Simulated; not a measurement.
# InPt3: response to strain

Aim: deform InPt3 (equal xx and yy strain of +1 %) and compute stress, forces and field gradients with LAPW, PAW and all-electron datasets made for the crystal.

Program: an electronic-structure code. Level of theory: DFT PBEsol, scalar-relativistic. These are calculated values, not measurements.

**1. The structure to begin with**

Symmetry: Pm-3m, No. 221, cubic system. The conventional cell has a = 3.988 Å, b = 3.988 Å, c = 3.988 Å, α = 90.00°, β = 90.00°, γ = 90.00°. In (site symmetry m-3m) is surrounded by 12 Pt at 2.82 Å. Pt (site symmetry 4/mmm) has 4 In at 2.82 Å and 8 Pt at 2.82 Å in its first shell of neighbours.

Coordinates:

```
In Pt
1.0
     3.98800    0.00000    0.00000
     0.00000    3.98800    0.00000
     0.00000    0.00000    3.98800
In Pt
1 3
Direct
  0.00000 0.00000 0.00000
  0.50000 0.50000 0.00000
  0.00000 0.50000 0.50000
  0.50000 0.00000 0.50000
```

Atoms are numbered in the order of the input: In1, Pt2, Pt3, Pt4.

**2. After the deformation**

Space group Pm-3m before, P4/mmm after.

**3. LAPW, all electrons**

The input, input.yaml:

```yaml
crystal:
  lattice:
    - [4.02788, 0.0, 0.0]
    - [0.0, 4.02788, 0.0]
    - [0.0, 0.0, 3.988]
  atoms:
    - { symbol: In, position: [0.0, 0.0, 0.0] }
    - { symbol: Pt, position: [0.5, 0.5, 0.0] }
    - { symbol: Pt, position: [0.0, 0.5, 0.5] }
    - { symbol: Pt, position: [0.5, 0.0, 0.5] }
kpoints:
  mp_grid: { grid: [10, 10, 10] }
  band_path:
    path:
      - [0.0, 0.0, 0.0]
      - [0.0, 0.5, 0.0]
      - [0.5, 0.5, 0.0]
      - [0.0, 0.0, 0.0]
      - [0.0, 0.0, 0.5]
      - [0.0, 0.5, 0.5]
      - [0.5, 0.5, 0.5]
      - [0.0, 0.0, 0.5]
      - [0.0, 0.5, 0.0]
    npoints: 5
scf:
  occupations: { method: fermi_dirac, width: 0.05 }
hamiltonian:
  xc: pbesol
  pseudopotentials: { kind: all_electron, lapw: { basis_error: 0.0005 } }
output:
  forces: true
  stress: true
  eigenvalues: true
```

The run is started by

```sh
> dft run input.yaml --threads 1 --pin off --max-ram 4096MiB --backend cpu --events-out ev --progress --plain --runs-dir out
```

What it wrote:

```text
LAPW: plane waves up to 8.510 Å⁻¹, error target 5.0e-4 eV per atom; small_component_spin mean_spin; In in spheres of 1.417 Å, 21 of its electrons in bands, Dirac shells []; Pt in spheres of 1.417 Å, 42 of its electrons in bands, Dirac shells []
Engine: dft
Pseudopotentials: kind: all_electron
Pseudopotential: In, LAPW, valence charge 21, Koelling and Harmon's equation, gaussian nucleus
Pseudopotential: Pt, LAPW, valence charge 42, Koelling and Harmon's equation, gaussian nucleus
Functional definition: PBEsol
  exchange = pbesol_x
  correlation = pbesol_c
Crystal: 4 atoms, lattice volume = 64.701 Å³
Basis set: ecut = 275.945396942803 eV, 691 PW (Γ), exchange–correlation at level 2
Bands: 89, of which v1, the nominal top of the filled ones, is band 74 counted from 1 (73 counted from 0)
Symmetry: 16 space group operations
Space group: P4/mmm (ITA 123), of the structure as read, at distance tolerance 4.0e-5 Å
k-points: 126 of 1000
Non-local potential: In, projectors of the file, none
Non-local potential: Pt, projectors of the file, none
Initial density: superposition of atomic densities (chi_scale 0.1, normalization cell, long waves kept (reshape's long-wave potential 0.00 eV rms))
Initial wavefunctions: plane waves of lowest kinetic energy (no species holds an atomic orbital)
Functional: x = pbesol(κ = 0.804, μ = 0.12345679012345678), c = pbesol(β = 0.046)
iter 1 solved again at ethr=2.24e-4 eV; its pass at ethr=1.00e-1 eV (dr2=3.29e-1 eV) is discarded
SCF iter   1: F=—  HF=-1662430.729202 eV  |F-HF|=—  |Δ(HF+E_count)|=         —  Δρ=2.82e-2  dr2=3.30e-1  ethr=2.24e-4  ⟨swp⟩=3.0  Hψ=70218  notcnv=0
preconditioner: auto → Kerker (q_TF=auto, 3.128 Å⁻¹)  [metal: Δε(μ)=0.029 eV  Ē_g=15.654 eV  σ=0.050 eV  W_gap=0.14  n_scr=30 (ndim 8)  ℏωp=30.3 eV  f_vac=0.000  D(μ)=2.64/eV (n_scr^D=26)]
SCF iter   2: F=—  HF=-1662429.759580 eV  |F-HF|=—  |Δ(HF+E_count)|=   9.70e-1  Δρ=1.27e-2  dr2=2.47e-1  ethr=2.24e-4  ⟨swp⟩=2.6  Hψ=34397  notcnv=0
SCF iter   3: F=—  HF=-1662429.526475 eV  |F-HF|=—  |Δ(HF+E_count)|=   2.33e-1  Δρ=8.82e-3  dr2=6.66e-2  ethr=1.68e-4  ⟨swp⟩=2.0  Hψ=33127  notcnv=0
SCF iter   4: F=—  HF=-1662429.506772 eV  |F-HF|=—  |Δ(HF+E_count)|=         —  Δρ=4.95e-3  dr2=3.35e-2  ethr=4.53e-5  ⟨swp⟩=2.0  Hψ=32050  notcnv=0
the basis was enlarged: its passes take 1.7 MiB over the memory plan, 1 of 1 planned eigensolver slots
SCF iter   5: F=—  HF=-1662429.500139 eV  |F-HF|=—  |Δ(HF+E_count)|=   6.63e-3  Δρ=2.69e-3  dr2=1.06e-2  ethr=2.28e-5  ⟨swp⟩=2.0  Hψ=32057  notcnv=0
SCF iter   6: F=—  HF=-1662429.500925 eV  |F-HF|=—  |Δ(HF+E_count)|=   7.86e-4  Δρ=2.22e-3  dr2=7.24e-3  ethr=7.21e-6  ⟨swp⟩=2.0  Hψ=32352  notcnv=0
iter 7 solved again at ethr=1.73e-7 eV; its pass at ethr=4.93e-6 eV (dr2=2.54e-4 eV) is discarded
SCF iter   7: F=—  HF=-1662429.497881 eV  |F-HF|=—  |Δ(HF+E_count)|=   3.04e-3  Δρ=5.48e-4  dr2=2.54e-4  ethr=1.73e-7  ⟨swp⟩=2.0  Hψ=53491  notcnv=0
SCF iter   8: F=—  HF=-1662429.497812 eV  |F-HF|=—  |Δ(HF+E_count)|=   6.85e-5  Δρ=4.25e-4  dr2=1.08e-4  ethr=1.73e-7  ⟨swp⟩=2.0  Hψ=32414  notcnv=0
SCF iter   9: F=—  HF=-1662429.497820 eV  |F-HF|=—  |Δ(HF+E_count)|=   7.86e-6  Δρ=1.39e-4  dr2=1.96e-5  ethr=7.34e-8  ⟨swp⟩=2.0  Hψ=32415  notcnv=0
SCF iter  10: F=—  HF=-1662429.497816 eV  |F-HF|=—  |Δ(HF+E_count)|=   3.49e-6  Δρ=5.30e-5  dr2=2.55e-6  ethr=1.33e-8  ⟨swp⟩=2.0  Hψ=32414  notcnv=0
SCF iter  11: F=—  HF=-1662429.497816 eV  |F-HF|=—  |Δ(HF+E_count)|=   2.70e-7  Δρ=2.22e-5  dr2=3.61e-7  ethr=1.74e-9  ⟨swp⟩=2.0  Hψ=32414  notcnv=0
SCF iter  12: F=-1662429.497816 eV  HF=-1662429.497816 eV  |F-HF|=7.73e-8  |Δ(HF+E_count)|=   1.14e-7  Δρ=5.31e-6  dr2=2.11e-8  ethr=2.45e-10  ⟨swp⟩=2.0  Hψ=32414  notcnv=0
SCF 1 converged in 12 iterations: F = -1662429.497816 eV  dr2 = 2.11e-8
NSCF: frozen V_eff on 41 k-points
SCF converged after 12 iterations
Free energy (F): -1662429.497816 eV
Harris-Foulkes:  -1662429.497816 eV  (|F-HF|=7.73e-8)
Internal energy: -1662429.473702 eV  (E = F + TS)
E sigma→0 (E₀):  -1662429.485759 eV
Entropy (-TS):   -0.024114 eV (-6.029 meV/atom)
Fermi energy:    25.406313 eV
--- Per-component energies (eV) ---
  E_band       = -10598.882869
  E_kinetic    = 1873926.642143
  E_xc         = -32942.632070
  E_electrostatic = -3503413.483774  (all electrons and nuclei)
  E_smearing   = -0.024114  (= −TS)
  E_closure    = 0.000000  (closes the sum)
  E_atoms      = -1662404.140733  (free atoms, spherical and without spin; not in F)
  Σ components = -1662429.497816   (vs F -1662429.497816, Δ=0.00e0)
  Basis errors (estimates in eV, not in F): energy 1.1e-4 per atom: plane waves 8.8e-5 (4.4e-5 summed), levels above the bands 4.5e-143, relativity 3.6e-9, radial functions 2.0e-5, core shells 9.4e-8; eigenvalues (radial functions only) 1.6e-6; not estimated: angular momenta, meshes, grids; target (lapw.basis_error) 5.0e-4; muffin-tin radii In 1.417 Å, Pt 1.417 Å
--- Forces (eV/Å), atoms counted from 1 ---
  atom   1  In    -0.00000000    -0.00000000     0.00000000
  atom   2  Pt     0.00000000    -0.00000000     0.00000000
  atom   3  Pt     0.00000000    -0.00000000     0.00000000
  atom   4  Pt    -0.00000000    -0.00000000     0.00000000
  max |Σ_I F_I| component: 2.76e-30 eV/Å
--- Stress (GPa, compression-positive) ---
       -3.896789       0.000000       0.000000
        0.000000      -3.896789       0.000000
        0.000000       0.000000      -2.817274
  P = ⅓ Tr σ = -3.5370 GPa (-35.370 kbar)
--- Band table (eV; the first three rows and the last of 126) ---
  k-point 0: bands = ["-277.3236", "-277.3236", "-277.3222", "-277.3222", "-277.3080", "-277.3080", "-277.3037", "-277.3037", "-277.2952", "-277.2952", "-277.2891", "-277.2778", "-277.2611", "-277.2611", "-277.2446", "-89.3937", "-72.7266", "-72.7070", "-72.6939", "-47.9301", "-47.9289", "-47.9289", "-41.2810", "-41.2810", "-41.2759", "-41.2749", "-41.2673", "-41.2595", "-41.2439", "-41.2436", "-41.2436", "-41.2434", "-41.2387", "-41.2383", "-41.2375", "-41.2375", "-41.2284", "-41.2284", "-41.2214", "-41.2214", "-41.2207", "-41.2207", "-41.2044", "-27.0376", "-27.0376", "-27.0335", "-26.8858", "-26.8793", "-26.8793", "-26.7893", "-26.7893", "-26.7830", "11.1646", "11.1682", "11.2227", "11.2227", "11.2306", "14.9744", "18.8876", "20.3443", "20.3443", "20.3530", "20.5075", "20.5443", "23.4207", "23.4207", "23.4593", "24.5676", "24.6531", "25.4331", "25.6777", "25.6777", "25.8463", "25.8485", "25.9298", "25.9298", "30.9375", "32.2179", "32.4211", "34.5014", "34.5014", "34.6026", "36.0581", "36.0581", "36.1890", "39.7111", "42.4648", "42.6607", "43.7207"]
  k-point 1: bands = ["-277.3236", "-277.3236", "-277.3222", "-277.3222", "-277.3080", "-277.3080", "-277.3037", "-277.3037", "-277.2952", "-277.2952", "-277.2891", "-277.2778", "-277.2611", "-277.2611", "-277.2446", "-89.3937", "-72.7262", "-72.7070", "-72.6943", "-47.9301", "-47.9289", "-47.9289", "-41.2810", "-41.2810", "-41.2759", "-41.2749", "-41.2673", "-41.2595", "-41.2439", "-41.2436", "-41.2436", "-41.2434", "-41.2387", "-41.2383", "-41.2375", "-41.2375", "-41.2284", "-41.2284", "-41.2214", "-41.2214", "-41.2207", "-41.2207", "-41.2044", "-27.0342", "-27.0342", "-27.0278", "-26.8861", "-26.8797", "-26.8797", "-26.7924", "-26.7924", "-26.7894", "11.1747", "11.1783", "11.2284", "11.2284", "11.2322", "15.0947", "18.9640", "20.3723", "20.3878", "20.3878", "20.4776", "20.5974", "23.2380", "23.2380", "23.4138", "24.4930", "24.5619", "25.1531", "25.1531", "25.3295", "25.3537", "25.8488", "26.6445", "26.6445", "30.9587", "32.1766", "32.7454", "34.5915", "34.5915", "34.9320", "35.8058", "36.0438", "36.0438", "39.8393", "42.4694", "43.3795", "43.7748"]
  k-point 2: bands = ["-277.3236", "-277.3236", "-277.3222", "-277.3222", "-277.3080", "-277.3080", "-277.3037", "-277.3037", "-277.2952", "-277.2952", "-277.2891", "-277.2778", "-277.2611", "-277.2611", "-277.2446", "-89.3937", "-72.7252", "-72.7070", "-72.6953", "-47.9302", "-47.9289", "-47.9289", "-41.2810", "-41.2810", "-41.2759", "-41.2749", "-41.2673", "-41.2595", "-41.2439", "-41.2436", "-41.2436", "-41.2434", "-41.2387", "-41.2383", "-41.2375", "-41.2375", "-41.2284", "-41.2284", "-41.2214", "-41.2214", "-41.2207", "-41.2207", "-41.2044", "-27.0247", "-27.0247", "-27.0111", "-26.8868", "-26.8810", "-26.8810", "-26.8080", "-26.8008", "-26.8008", "11.1916", "11.2143", "11.2364", "11.2433", "11.2433", "15.4516", "19.1660", "20.2527", "20.4250", "20.5088", "20.5088", "20.8602", "22.8540", "22.8540", "23.2930", "23.9100", "24.5300", "24.5681", "24.5847", "24.5847", "25.0412", "25.8497", "27.6759", "27.6759", "30.4502", "32.0641", "33.9941", "34.4375", "34.4375", "35.0522", "35.7238", "36.3959", "36.3959", "40.1943", "42.1906", "43.1627", "43.4286"]
  k-point 125: bands = ["-277.3236", "-277.3236", "-277.3222", "-277.3222", "-277.3080", "-277.3080", "-277.3037", "-277.3037", "-277.2952", "-277.2952", "-277.2891", "-277.2778", "-277.2611", "-277.2611", "-277.2446", "-89.3937", "-72.7145", "-72.7145", "-72.6985", "-47.9304", "-47.9291", "-47.9291", "-41.2818", "-41.2802", "-41.2754", "-41.2754", "-41.2671", "-41.2596", "-41.2444", "-41.2437", "-41.2437", "-41.2430", "-41.2386", "-41.2386", "-41.2381", "-41.2370", "-41.2284", "-41.2284", "-41.2214", "-41.2214", "-41.2212", "-41.2203", "-41.2044", "-27.1179", "-27.0090", "-27.0053", "-27.0053", "-26.8141", "-26.8050", "-26.7955", "-26.7892", "-26.7892", "11.1631", "11.1631", "11.1726", "11.3593", "11.3665", "17.6778", "19.7032", "19.7032", "19.7164", "21.8717", "21.9417", "21.9417", "23.3922", "23.3922", "23.3943", "23.4206", "23.4558", "23.4558", "23.9003", "23.9621", "25.1087", "25.4683", "25.4683", "25.5119", "28.5021", "29.5598", "29.5598", "29.6320", "38.9671", "38.9671", "39.0563", "39.4135", "41.2122", "41.2122", "41.2801", "43.1713", "43.3279"]
```

Run time: 3.1 min. Hardware: 1 thread of Intel Xeon 6975P-C (Granite Rapids), shared host; peak memory 1.9 GiB.

Result: pressure -3.54 GPa; no gap.

**4. Frozen-core PAW**

The input, input.yaml:

```yaml
crystal:
  lattice:
    - [4.02788, 0.0, 0.0]
    - [0.0, 4.02788, 0.0]
    - [0.0, 0.0, 3.988]
  atoms:
    - { symbol: In, position: [0.0, 0.0, 0.0] }
    - { symbol: Pt, position: [0.5, 0.5, 0.0] }
    - { symbol: Pt, position: [0.0, 0.5, 0.5] }
    - { symbol: Pt, position: [0.5, 0.0, 0.5] }
kpoints:
  mp_grid: { grid: [10, 10, 10] }
scf:
  occupations: { method: fermi_dirac, width: 0.05 }
hamiltonian:
  xc: pbesol
  pseudopotentials: { kind: paw }
output:
  forces: true
  stress: true
  eigenvalues: true
  efg: { contact_densities: true }
```

The run is started by

```sh
> dft run input.yaml --threads 1 --pin off --max-ram 4096MiB --backend cpu --events-out ev --progress --plain --runs-dir out
```

What it wrote:

```text
In, Pt: output.efg is read without spin–orbit coupling, which moves field gradients at and beside such atoms by some per cent and up to a factor of two; PAW files take it under magnetization.noncollinear and magnetization.spin_orbit
Engine: dft
Pseudopotentials: kind: paw
Pseudopotential: In, paw, valence charge 13, recommended cutoff 420 eV (normal)
Pseudopotential: Pt, paw, valence charge 18, recommended cutoff 420 eV (normal)
Functional definition: PBEsol
  exchange = pbesol_x
  correlation = pbesol_c
Crystal: 4 atoms, lattice volume = 64.701 Å³
Basis set: ecut = 420 eV, 1269 PW (Γ), exchange–correlation on 54×54×54 points (8 copies of the dense FFT grid, shifted against one another)
Bands: 41, of which v1, the nominal top of the filled ones, is band 34 counted from 1 (33 counted from 0)
Symmetry: 16 space group operations
Space group: P4/mmm (ITA 123), of the structure as read, at distance tolerance 4.0e-5 Å
k-points: 126 of 1000
Non-local potential: In, projectors of the file, l = 0: 2, l = 1: 2, l = 2: 2, l = 3: 2
Non-local potential: Pt, projectors of the file, l = 0: 3, l = 1: 2, l = 2: 2, l = 3: 1
PAW form: soft (Blöchl's): semilocal exchange-correlation on the pseudo side does not see the compensation charge
PAW frozen core: In, regenerated for the run's functional, and the local potential with it (the file was generated under x = pbe(κ = 0.804, μ = 0.2195149727645171), c = pbe(β = 0.06672455060314922))
PAW frozen core: Pt, regenerated for the run's functional, and the local potential with it (the file was generated under x = pbe(κ = 0.804, μ = 0.2195149727645171), c = pbe(β = 0.06672455060314922))
PAW one-centre angular grid: In, 590 points (default); XC on 64 Gauss nodes
PAW one-centre angular grid: Pt, 590 points (default); XC on 64 Gauss nodes
Initial density: superposition of atomic densities (neutral atoms: chi_scale 0, normalization atom), corrected by the library's trained network
Initial wavefunctions: pseudopotential atomic-orbital guess
Functional: x = pbesol(κ = 0.804, μ = 0.12345679012345678), c = pbesol(β = 0.046)
SCF iter   1: F=—  HF=-42678.375359 eV  |F-HF|=—  |Δ(HF+E_count)|=         —  Δρ=9.73e-3  dr2=6.77e-2  ethr=1.77e-3  ⟨swp⟩=6.2  Hψ=18951  notcnv=0  defer=10
preconditioner: auto → Kerker (q_TF=auto, 2.744 Å⁻¹)  [metal: Δε(μ)=0.024 eV  Ē_g=11.456 eV  σ=0.050 eV  W_gap=0.12  n_scr=26 (ndim 8)  ℏωp=30.3 eV  f_vac=0.000  D(μ)=3.01/eV (n_scr^D=26)]
SCF iter   2: F=—  HF=-42678.364224 eV  |F-HF|=—  |Δ(HF+E_count)|=   1.11e-2  Δρ=4.75e-3  dr2=1.80e-2  ethr=1.01e-4  ⟨swp⟩=2.0  Hψ=6861  notcnv=0  defer=108
SCF iter   3: F=—  HF=-42678.360004 eV  |F-HF|=—  |Δ(HF+E_count)|=   4.22e-3  Δρ=8.14e-4  dr2=5.40e-4  ethr=2.69e-5  ⟨swp⟩=2.0  Hψ=6538  notcnv=0  defer=108
SCF iter   4: F=—  HF=-42678.359875 eV  |F-HF|=—  |Δ(HF+E_count)|=   1.29e-4  Δρ=1.68e-4  dr2=4.23e-5  ethr=8.07e-7  ⟨swp⟩=2.5  Hψ=7335  notcnv=0  defer=108
SCF iter   5: F=—  HF=-42678.359884 eV  |F-HF|=—  |Δ(HF+E_count)|=   9.88e-6  Δρ=5.51e-5  dr2=1.87e-6  ethr=6.31e-8  ⟨swp⟩=2.1  Hψ=6986  notcnv=0  defer=108
SCF iter   6: F=—  HF=-42678.359884 eV  |F-HF|=—  |Δ(HF+E_count)|=   6.66e-7  Δρ=1.57e-5  dr2=2.04e-7  ethr=2.78e-9  ⟨swp⟩=2.0  Hψ=6798  notcnv=0  defer=108
SCF iter   7: F=-42678.359884 eV  HF=-42678.359884 eV  |F-HF|=3.19e-9  |Δ(HF+E_count)|=   5.50e-8  Δρ=4.21e-6  dr2=9.63e-9  ethr=1.49e-10  ⟨swp⟩=8.2  Hψ=19973  notcnv=0
SCF 1 converged in 7 iterations: F = -42678.359884 eV  dr2 = 9.63e-9
SCF converged after 7 iterations
Free energy (F): -42678.359884 eV
Harris-Foulkes:  -42678.359884 eV  (|F-HF|=3.19e-9)
Internal energy: -42678.335770 eV  (E = F + TS)
E sigma→0 (E₀):  -42678.347827 eV
Entropy (-TS):   -0.024114 eV (-6.028 meV/atom)
Fermi energy:    20.234277 eV
--- Per-component energies (eV) ---
  E_band       = -427.988692
  E_kinetic    = 2160.396036
  E_local      = -5588.944453  (includes V_loc(G=0)·N_el)
  E_nonlocal   = 978.791467
  E_hartree    = 2104.874436
  E_xc         = -995.245853
  E_vxc        = -1008.293391  (∫ρ·V_xc dr)
  E_paw        = -32035.627726  (= ΣΔE_a)
  E_vpaw       = -1179.685434  (= ΣTr[D̂ρ^β])
  E_aug_tail   = 0.000638  (compensation charges beyond the density's cutoff)
  E_ewald      = -9303.677161
  E_core_change = 1.096846  (= ΣΔE_core)
  E_smearing   = -0.024114  (= −TS)
  E_closure    = -0.000000  (closes the sum)
  Σ components = -42678.359884   (vs F -42678.359884, Δ=0.00e0)
--- Forces (eV/Å), atoms counted from 1 ---
  atom   1  In    -0.00000000     0.00000000     0.00000000
  atom   2  Pt    -0.00000000    -0.00000000     0.00000000
  atom   3  Pt     0.00000000    -0.00000000     0.00000000
  atom   4  Pt    -0.00000000    -0.00000000     0.00000000
  max |Σ_I F_I| component: 3.16e-29 eV/Å
--- Stress (GPa, compression-positive) ---
       -3.890646       0.000000       0.000000
        0.000000      -3.890646       0.000000
        0.000000       0.000000      -2.813349
  P = ⅓ Tr σ = -3.5315 GPa (-35.315 kbar)
--- PAW observables at the nuclei: V_zz in 10²¹ V/m², potentials from the cell's mean, atoms counted from 1 ---
  atom   1  In V_zz =    -0.077969   η = 0.0000   by run symmetry: allowed
            electrostatic potential = -7952.759594 V   contact ρ = 1131327.739927 e/Å³
  atom   2  Pt V_zz =    -9.049482   η = 0.0000   by run symmetry: allowed
            electrostatic potential = -16126.188295 V   contact ρ = 12069286.027420 e/Å³
  atom   3  Pt V_zz =    -8.974693   η = 0.0935   by run symmetry: allowed
            electrostatic potential = -16126.172345 V   contact ρ = 12069286.226971 e/Å³
  atom   4  Pt V_zz =    -8.974693   η = 0.0935   by run symmetry: allowed
            electrostatic potential = -16126.172345 V   contact ρ = 12069286.226971 e/Å³
--- Band table (eV; the first three rows and the last of 126) ---
  k-point 0: bands = ["-77.9039", "-77.8843", "-77.8712", "-32.2155", "-32.2155", "-32.2115", "-32.0643", "-32.0577", "-32.0577", "-31.9674", "-31.9674", "-31.9610", "5.9991", "6.0028", "6.0574", "6.0574", "6.0654", "9.8037", "13.7182", "15.1732", "15.1732", "15.1819", "15.3368", "15.3736", "18.2484", "18.2484", "18.2870", "19.3962", "19.4816", "20.2606", "20.5079", "20.5079", "20.6757", "20.6765", "20.7571", "20.7571", "25.7653", "27.0475", "27.2506", "29.3357", "29.3357"]
  k-point 1: bands = ["-77.9035", "-77.8843", "-77.8716", "-32.2121", "-32.2121", "-32.2058", "-32.0645", "-32.0581", "-32.0581", "-31.9705", "-31.9705", "-31.9675", "6.0093", "6.0128", "6.0630", "6.0630", "6.0670", "9.9241", "13.7946", "15.2011", "15.2166", "15.2166", "15.3070", "15.4268", "18.0658", "18.0658", "18.2416", "19.3216", "19.3905", "19.9817", "19.9817", "20.1570", "20.1838", "20.6761", "21.4733", "21.4733", "25.7875", "27.0065", "27.5752", "29.4254", "29.4254"]
  k-point 2: bands = ["-77.9025", "-77.8843", "-77.8726", "-32.2027", "-32.2027", "-32.1891", "-32.0652", "-32.0595", "-32.0595", "-31.9860", "-31.9789", "-31.9789", "6.0263", "6.0488", "6.0712", "6.0780", "6.0780", "10.2809", "13.9966", "15.0820", "15.2539", "15.3376", "15.3376", "15.6895", "17.6820", "17.6820", "18.1211", "18.7389", "19.3587", "19.3978", "19.4131", "19.4131", "19.8690", "20.6770", "22.5050", "22.5050", "25.2808", "26.8946", "28.8235", "29.2700", "29.2701"]
  k-point 125: bands = ["-77.8918", "-77.8918", "-77.8758", "-32.2952", "-32.1876", "-32.1837", "-32.1837", "-31.9917", "-31.9835", "-31.9732", "-31.9677", "-31.9677", "5.9976", "5.9976", "6.0072", "6.1942", "6.2012", "12.5068", "14.5331", "14.5331", "14.5463", "16.6993", "16.7692", "16.7692", "18.2211", "18.2211", "18.2232", "18.2495", "18.2848", "18.2848", "18.7278", "18.7896", "19.9406", "20.2955", "20.2955", "20.3391", "23.3292", "24.3890", "24.3890", "24.4612", "33.8063"]
```

Wall time 10 s (1 thread of Intel Xeon 6975P-C (Granite Rapids), shared host); peak memory 0.6 GiB.

In short: pressure -3.53 GPa; no gap; Vzz In1 -0.08 (η = 0.00), Pt2 -9.05 (η = 0.00), Pt3 -8.97 (η = 0.09) (10²¹ V/m²).

(Part 1 of 2 ends here.)
